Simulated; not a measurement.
Crystal: MnCo.

```xyz
2
Lattice="2.8536 0.0000 0.0000 0.0000 2.8536 0.0000 0.0000 0.0000 2.8536" Properties=species:S:1:pos:R:3 pbc="T T T"
Co    1.4268    1.4268    1.4268
Mn    0.0000    0.0000    0.0000
```

The cell comes from a database or a generator and needn't be the stable form of this composition.

Base run:

```yaml
Program: an electronic-structure code
Functional: LDA
Potentials_or_basis: all-electron LAPW, scalar-relativistic
Cutoff: 310 eV (chosen from the basis error)
Basis_error_allowed: 0.001 eV/atom
k_mesh: 9 × 9 × 9
Occupations: fermi-dirac, width 0.05 eV
Spin: collinear spin, ferromagnetic start
Starting_moments: "[2.0, 4.0] μB"
```

Its results: pressure -17.2 GPa; net moment 4.00 μB per cell; site moments Co +1.27; Mn +2.72 μB.

**Question.** The run is repeated on the same cell with these changes: functional from LDA to PBE. What comes out?

**Answer.** Pressure -0.2 GPa; net moment 4.03 μB per cell; site moments Co +1.23; Mn +2.83 μB.

PBE binds less tightly than LDA, so the same cell stands under more pressure.

Wall time of the runs with 2 atoms in the input: LDA band structure, 49 s; PBE band structure, 62 s. They ran on 2 threads of Intel Xeon at 2.5 GHz (Skylake/Cascade Lake). Each time covers all that its run computed. The hosts were shared, so the times are rough. The program was a development build.
